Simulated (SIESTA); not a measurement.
## BiTe in SIESTA: the effect of target pressure

BiTe:

```
Bi Te
1.0
     4.57498    0.00000    0.00000
     2.28749    3.96205    0.00000
     2.28749    1.32068    3.73546
Bi Te
1 1
Direct
  0.00000 0.00000 0.00000
  0.50000 0.50000 0.50000
```

Alike in all runs:

* Program: SIESTA 5.4.2
* Task: relaxation of cell and atoms
* Functional: PBE
* Potentials or basis: PseudoDojo 0.4 standard (PBE files)
* Basis: DZP (energy shift 0.003 Ry; two zetas on semicore shells)
* Grid cutoff: 500 Ry
* Energy shift: 0.003 Ry
* k mesh: 7 × 7 × 7
* Occupations: fermi-dirac, width 0.05 eV
* Spin: no spin polarisation

Each run relaxes the cell or the atoms first.

```csv
target pressure,target pressure,relaxed volume (Å³/atom)
0 GPa,-,35.09
2 GPa,2 GPa,?
5 GPa,5 GPa,31.95
10 GPa,10 GPa,29.92
20 GPa,20 GPa,27.24
30 GPa,30 GPa,25.42
```

**Question.** What does the run with target pressure 2 GPa give?

**Answer.** Relaxed volume 33.63 Å³/atom.

Worked out: In Murnaghan's law V^(-B') rises as a straight line in P. The other rows fit best with B' = 4.2, V0 = 35.10 Å³/atom and B0 = 44 GPa, which gives 33.66 Å³/atom at 2 GPa, against the run's 33.63.

Caveats: the basis of atomic orbitals isn't converged, which shifts pressures, moduli and gaps; the volume moved by over 15 % (some runs).

Cost: 6 timed runs behind this (PBE cell relaxation; inputs of 2 atoms) took 43 s to 3.3 min of wall time each (median 85 s), on one thread of Arm Neoverse V2. Launch command of the longest: `siesta < BiTe.fdf > BiTe.out 2>&1`. The hosts were shared with other jobs, which can slow a run.
